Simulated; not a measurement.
# W6C: a closer look at a trial structure

Aim: for this structure of W6C, compute bands, density of states and charges.

Computed with an electronic-structure code (DFT PBE, scalar-relativistic, plane waves, PAW, unless a step's input says otherwise).

### Step 1. The system as given

The structure is cubic, space group Im-3m (No. 229). Conventional cell: a = 6.358 Å, b = 6.358 Å, c = 6.358 Å, α = 90.00°, β = 90.00°, γ = 90.00°. Around W (site symmetry 4mm) lie 1 C at 1.98 Å. C (site symmetry m-3m) is surrounded by 6 W at 1.98 Å.

Structure file:

```cif
data_structure
_symmetry_space_group_name_H-M 'P 1'
_symmetry_Int_Tables_number 1
_cell_length_a 5.5064
_cell_length_b 5.5064
_cell_length_c 5.5064
_cell_angle_alpha 109.471
_cell_angle_beta 109.471
_cell_angle_gamma 109.471
_cell_volume 128.52
loop_
_atom_site_label
_atom_site_type_symbol
_atom_site_fract_x
_atom_site_fract_y
_atom_site_fract_z
_atom_site_occupancy
W1 W 0.68810 0.68810 0.00000 1
W2 W 0.31190 0.31190 0.00000 1
W3 W 0.00000 0.31190 0.31190 1
W4 W 0.00000 0.68810 0.68810 1
W5 W 0.68810 0.00000 0.68810 1
W6 W 0.31190 0.00000 0.31190 1
C1 C 0.00000 0.00000 0.00000 1
```

The cell was relaxed beforehand at this level, from a database cell with other species swapped in; it needn't be the stable form of this composition. At a tolerance of 0.05 Å it has space group Im-3m (No. 229); it has 18.36 Å³/atom, an uncorrected energy of +1.83 eV/atom over the elements.

### Step 2. Static run: bands, density of states and charges

input.yaml reads:

```yaml
crystal:
  lattice:
    - [-3.1790990909, 3.1790990909, 3.1790990909]
    - [3.1790990909, -3.1790990909, 3.1790990909]
    - [3.1790990909, 3.1790990909, -3.1790990909]
  atoms:
    - { symbol: W, position: [0.6880968322, 0.6880968322, 0.0] }
    - { symbol: W, position: [0.3119031678, 0.3119031678, 0.0] }
    - { symbol: W, position: [0.0, 0.3119031678, 0.3119031678] }
    - { symbol: W, position: [0.0, 0.6880968322, 0.6880968322] }
    - { symbol: W, position: [0.6880968322, 0.0, 0.6880968322] }
    - { symbol: W, position: [0.3119031678, 0.0, 0.3119031678] }
    - { symbol: C, position: [0.0, 0.0, 0.0] }
basis:
  ecutwfc: 420
kpoints:
  mp_grid: { grid: [8, 8, 8] }
  band_path:
    path:
      - [[0.0, 0.0, 0.0], [0.5, -0.5, 0.5], [0.0, 0.0, 0.5], [0.0, 0.0, 0.0], [0.25, 0.25, 0.25], [0.5, -0.5, 0.5]]
      - [[0.25, 0.25, 0.25], [0.0, 0.0, 0.5]]
    npoints: 14
hamiltonian:
  xc: pbe
scf:
  occupations: { method: gaussian, width: 0.1 }
  n_extra_bands: 17
output:
  forces: true
  stress: true
  eigenvalues: true
  populations: true
  dos: { projected: true, de: 0.02, nscf_kmesh: { grid: [10, 10, 10] } }
  bader: true
```

On the command line:

```sh
$ dft run input.yaml --threads 1 --pin off --max-ram 2048MiB --backend cpu --events-out ev --progress --plain --runs-dir out
```

Log:

```text
Warning: RAYON_NUM_THREADS=1 ignored (pool sized by the plan → 1); use --threads N
scf.n_extra_bands = 17 over 44 filled bands (N_el = 88.0): the run solves 61 bands
Engine: dft, x86_64-unknown-linux-gnu
Pseudopotentials: kind: paw
Pseudopotential: W, paw, valence charge 14, recommended cutoff 420 eV (normal), W.paw
Pseudopotential: C, paw, valence charge 4, recommended cutoff 420 eV (normal), C.paw
Functional definition: PBE
  parameter kappa = 0.804
  parameter beta = 0.06672455060314922
  exchange = pbe_x(kappa = kappa, mu = beta*pi^2/3)
  correlation = pbe_c(beta = beta)
Crystal: 7 atoms, lattice volume = 128.520 Å³
Basis set: ecut = 420 eV, 2491 PW (Γ), exchange–correlation on 80×80×80 points (8 copies of the dense FFT grid, shifted against one another)
Bands: 61, of which v1, the nominal top of the filled ones, is band 44 counted from 1 (43 counted from 0)
Symmetry: 48 space group operations
Space group: Im-3m (ITA 229), of the structure as read, at distance tolerance 5.0e-5 Å
k-points: 29 of 512
Non-local potential: W, projectors of the file, l = 0: 3, l = 1: 2, l = 2: 2, l = 3: 1
Non-local potential: C, projectors of the file, l = 0: 2, l = 1: 2, l = 2: 1
PAW form: soft (Blöchl's): semilocal exchange-correlation on the pseudo side does not see the compensation charge
PAW one-centre angular grid: W, 590 points (default); XC on 64 Gauss nodes
PAW one-centre angular grid: C, 110 points (default); XC on 64 Gauss nodes
Initial density: superposition of atomic densities (neutral atoms: chi_scale 0, normalization atom), corrected by the library's trained network
Initial wavefunctions: pseudopotential atomic-orbital guess
Functional: x = pbe(κ = 0.804, μ = 0.2195149727645171), c = pbe(β = 0.06672455060314922)
SCF iter   1: F=—  HF=-62547.138002 eV  |F-HF|=—  |Δ(HF+E_count)|=         —  Δρ=1.11e-2  dr2=2.55e-1  ethr=1.77e-3  ⟨swp⟩=5.1  Hψ=6819  notcnv=0  defer=23
preconditioner: auto → Kerker (q_TF=auto, 2.561 Å⁻¹)  [metal: Δε(μ)=0.025 eV  Ē_g=6.079 eV  σ=0.100 eV  W_gap=0.14  n_scr=42 (ndim 8)  ℏωp=20.7 eV  f_vac=0.000  D(μ)=4.81/eV (n_scr^D=42)]
SCF iter   2: F=—  HF=-62547.092859 eV  |F-HF|=—  |Δ(HF+E_count)|=   4.51e-2  Δρ=6.42e-3  dr2=9.96e-2  ethr=2.90e-4  ⟨swp⟩=1.0  Hψ=2059  notcnv=0  defer=38
SCF iter   3: F=—  HF=-62547.066021 eV  |F-HF|=—  |Δ(HF+E_count)|=   2.68e-2  Δρ=1.12e-3  dr2=2.34e-3  ethr=1.13e-4  ⟨swp⟩=2.0  Hψ=2082  notcnv=0  defer=38
SCF iter   4: F=—  HF=-62547.065553 eV  |F-HF|=—  |Δ(HF+E_count)|=   4.67e-4  Δρ=1.98e-4  dr2=3.24e-5  ethr=2.66e-6  ⟨swp⟩=2.0  Hψ=2115  notcnv=0  defer=38
SCF iter   5: F=—  HF=-62547.065561 eV  |F-HF|=—  |Δ(HF+E_count)|=   7.05e-6  Δρ=3.76e-5  dr2=2.21e-6  ethr=3.68e-8  ⟨swp⟩=2.5  Hψ=2368  notcnv=0  defer=77
SCF iter   6: F=—  HF=-62547.065561 eV  |F-HF|=—  |Δ(HF+E_count)|=   1.38e-7  Δρ=1.00e-5  dr2=1.58e-7  ethr=2.51e-9  ⟨swp⟩=2.2  Hψ=2182  notcnv=0  defer=77
SCF iter   7: F=-62547.065561 eV  HF=-62547.065561 eV  |F-HF|=8.73e-11  |Δ(HF+E_count)|=   3.69e-9  Δρ=2.29e-6  dr2=6.36e-9  ethr=1.14e-10  ⟨swp⟩=9.1  Hψ=6987  notcnv=0
SCF 1 converged in 7 iterations: F = -62547.065561 eV  dr2 = 6.36e-9
NSCF: frozen V_eff on 86 k-points
NSCF: frozen V_eff on 47 k-points
SCF converged after 7 iterations
Free energy (F): -62547.065561 eV
Harris-Foulkes:  -62547.065561 eV  (|F-HF|=8.73e-11)
Internal energy: -62547.045261 eV  (E = F + TS)
E sigma→0 (E₀):  -62547.055411 eV
Entropy (-TS):   -0.020300 eV (-2.900 meV/atom)
Fermi energy:    16.408855 eV
--- Per-component energies (eV) ---
  E_band       = -961.342112
  E_kinetic    = 2787.381943
  E_local      = -5670.272805  (includes V_loc(G=0)·N_el)
  E_nonlocal   = 41.197515
  E_hartree    = 2060.533399
  E_xc         = -1640.414961
  E_vxc        = -1480.026798  (∫ρ·V_xc dr)
  E_paw        = -51477.445284  (= ΣΔE_a)
  E_vpaw       = -760.688179  (= ΣTr[D̂ρ^β])
  E_aug_tail   = -0.000341  (compensation charges beyond the density's cutoff)
  E_ewald      = -8648.024728
  E_smearing   = -0.020300  (= −TS)
  E_closure    = 0.000000  (closes the sum)
  Σ components = -62547.065561   (vs F -62547.065561, Δ=0.00e0)
--- Forces (eV/Å), atoms counted from 1 ---
  atom   1  W      0.00000000    -0.00000000    -0.00002473
  atom   2  W     -0.00000000     0.00000000     0.00002473
  atom   3  W      0.00002473    -0.00000000    -0.00000000
  atom   4  W     -0.00002473    -0.00000000    -0.00000000
  atom   5  W     -0.00000000    -0.00002473    -0.00000000
  atom   6  W      0.00000000     0.00002473    -0.00000000
  atom   7  C     -0.00000000     0.00000000    -0.00000000
  max |Σ_I F_I| component: 8.47e-17 eV/Å
--- Stress (GPa, compression-positive) ---
       -0.000514       0.000000       0.000000
        0.000000      -0.000514      -0.000000
        0.000000      -0.000000      -0.000514
  P = ⅓ Tr σ = -0.0005 GPa (-0.005 kbar)
--- Band table (eV; the first three rows and the last of 29) ---
  k-point 0: bands = ["-57.6540", "-57.5810", "-57.5810", "-57.4617", "-57.4617", "-57.4617", "-23.1477", "-22.4208", "-22.4208", "-21.9627", "-21.9627", "-21.9627", "-21.8961", "-21.8961", "-21.8961", "-21.8606", "-21.8606", "-21.8606", "-21.4908", "-21.4908", "-21.4908", "-21.2136", "-21.2136", "-21.2136", "2.5916", "9.8693", "9.8842", "9.8842", "9.8842", "13.6029", "13.6029", "13.6029", "13.8975", "13.8975", "13.8975", "14.2928", "14.2928", "15.0657", "15.0657", "15.3919", "15.3919", "15.3919", "16.0285", "16.0285", "16.0285", "16.3181", "16.5536", "16.5536", "16.5536", "17.3644", "17.9182", "17.9182", "19.7863", "19.9124", "19.9124", "19.9124", "19.9439", "19.9439", "21.4435", "21.4435", "21.4435"]
  k-point 1: bands = ["-57.6503", "-57.5849", "-57.5825", "-57.4639", "-57.4617", "-57.4577", "-23.1150", "-22.4823", "-22.4450", "-21.9622", "-21.9607", "-21.9412", "-21.9290", "-21.9160", "-21.8910", "-21.8515", "-21.8105", "-21.8087", "-21.5068", "-21.5015", "-21.4973", "-21.2455", "-21.2101", "-21.1873", "2.6765", "9.6298", "9.6717", "9.9237", "10.1032", "13.3171", "13.4119", "13.5222", "13.8926", "13.9048", "14.0737", "14.3993", "14.4762", "14.6533", "14.6902", "15.0624", "15.6442", "15.8054", "15.9611", "15.9915", "16.0430", "16.1840", "16.7478", "16.9219", "17.2791", "17.3097", "17.8559", "17.9396", "19.6607", "19.7476", "19.8173", "19.9081", "20.1545", "20.1704", "21.3574", "21.4119", "21.4746"]
  k-point 2: bands = ["-57.6402", "-57.5936", "-57.5876", "-57.4692", "-57.4618", "-57.4489", "-23.0238", "-22.5963", "-22.5120", "-22.0054", "-21.9881", "-21.9565", "-21.9012", "-21.8768", "-21.8547", "-21.8083", "-21.7495", "-21.7424", "-21.5473", "-21.5276", "-21.5161", "-21.3289", "-21.2024", "-21.1257", "2.8943", "9.2207", "9.2375", "10.0235", "10.5277", "12.8777", "13.1533", "13.3590", "13.6684", "13.8346", "14.1807", "14.1931", "14.3274", "14.4138", "14.6503", "15.1630", "15.3848", "15.9067", "15.9107", "15.9688", "16.1773", "17.1318", "17.1654", "17.3236", "17.5830", "17.7672", "17.9646", "18.0292", "19.1218", "19.5564", "19.6332", "20.0843", "20.3662", "20.4351", "21.1039", "21.5068", "21.5820"]
  k-point 28: bands = ["-57.6494", "-57.5832", "-57.5832", "-57.4618", "-57.4618", "-57.4618", "-23.1277", "-22.4318", "-22.4318", "-22.0248", "-22.0248", "-22.0248", "-21.8831", "-21.8831", "-21.8831", "-21.7890", "-21.7890", "-21.7890", "-21.5004", "-21.5004", "-21.5004", "-21.2264", "-21.2264", "-21.2264", "2.6798", "9.7973", "9.7973", "9.7973", "11.9983", "11.9983", "13.4570", "13.7083", "13.7083", "13.7083", "14.5989", "14.5989", "14.5989", "14.7961", "14.7961", "14.7961", "14.9613", "14.9613", "15.5635", "15.5635", "15.5635", "15.8969", "16.7742", "16.7742", "16.7742", "17.4158", "18.6156", "18.6156", "18.6156", "18.8564", "19.0922", "19.0922", "19.2188", "19.2188", "21.3906", "21.3906", "21.3906"]
--- Löwdin populations: 7 sites ---
  site symbol       q [e]
     0      W     13.8024
     1      W     13.8024
     2      W     13.8024
     3      W     13.8024
     4      W     13.8024
     5      W     13.8024
     6      C      4.4693
  spilling = 0.008139 (of n_electrons = 88.000000)
--- Bader charges: 7 sites ---
  site symbol  charge [e]  shift [e]
     0      W      0.2428     0.0001
     1      W      0.2428     0.0001
     2      W      0.2428     0.0001
     3      W      0.2428     0.0001
     4      W      0.2428     0.0001
     5      W      0.2428     0.0001
     6      C     -1.4566     0.0006
  estimated error of the sums over rays = 4.2e-4 e
```

It took 1.9 min on 1 thread of AMD EPYC 7R13 (Zen 3), shared host; peak memory 0.66 GiB.

By site:

| atom | Löwdin electrons | Bader charge (e) | Bader volume (Å³) |
| --- | --- | --- | --- |
| W1 | 13.80 | +0.24 | 20.2 |
| W2 | 13.80 | +0.24 | 20.2 |
| W3 | 13.80 | +0.24 | 20.2 |
| W4 | 13.80 | +0.24 | 20.2 |
| W5 | 13.80 | +0.24 | 20.2 |
| W6 | 13.80 | +0.24 | 20.2 |
| C7 | 4.47 | -1.46 | 7.2 |

The Löwdin counts miss 0.72 of the 88 electrons, which the atomic orbitals do not span, so they are no charges.

From bands.tsv, the levels nearest the Fermi level at the path's corners, in eV from the Fermi level:

| point | band 41 | band 42 | band 43 | band 44 | band 45 | band 46 | band 47 | band 48 |
| --- | --- | --- | --- | --- | --- | --- | --- | --- |
| Γ | -1.02 | -1.02 | -0.38 | -0.38 | -0.38 | -0.09 | 0.14 | 0.14 |
| H | -1.45 | -1.45 | -0.84 | -0.84 | -0.84 | -0.51 | 0.36 | 0.36 |
| N | -0.81 | -0.81 | -0.78 | 0.20 | 0.65 | 0.68 | 1.17 | 1.33 |
| Γ | -1.02 | -1.02 | -0.38 | -0.38 | -0.38 | -0.09 | 0.14 | 0.14 |
| P | -0.20 | 0.08 | 0.08 | 0.08 | 0.74 | 0.74 | 0.74 | 1.09 |
| H | -1.45 | -1.45 | -0.84 | -0.84 | -0.84 | -0.51 | 0.36 | 0.36 |
| P | -0.20 | 0.08 | 0.08 | 0.08 | 0.74 | 0.74 | 0.74 | 1.09 |
| N | -0.81 | -0.81 | -0.78 | 0.20 | 0.65 | 0.68 | 1.17 | 1.33 |

States per cell in windows of 1 eV, from dos.tsv and pdos.tsv (zero at the Fermi level):

```csv
from,to,total,W 6s,W 5d,C 2p
-7,-6,2.73,0.32,1.05,1.22
-6,-5,0.72,0.45,0.24,0.02
-5,-4,1.83,0.87,0.90,0.02
-4,-3,5.75,0.72,4.90,0.05
-3,-2,10.42,0.98,8.94,0.14
-2,-1,5.35,0.35,4.77,0.05
-1,0,7.75,0.26,6.99,0.13
0,1,5.87,0.46,4.84,0.17
1,2,9.10,0.57,7.97,0.18
2,3,5.41,0.34,4.77,0.09
3,4,5.99,1.45,3.97,0.25
```

The solved bands begin to run out at 4.8 eV, so nothing above is shown.

A further 53 or so states lie below the table's range.

(Continued in part 2 of 2.)
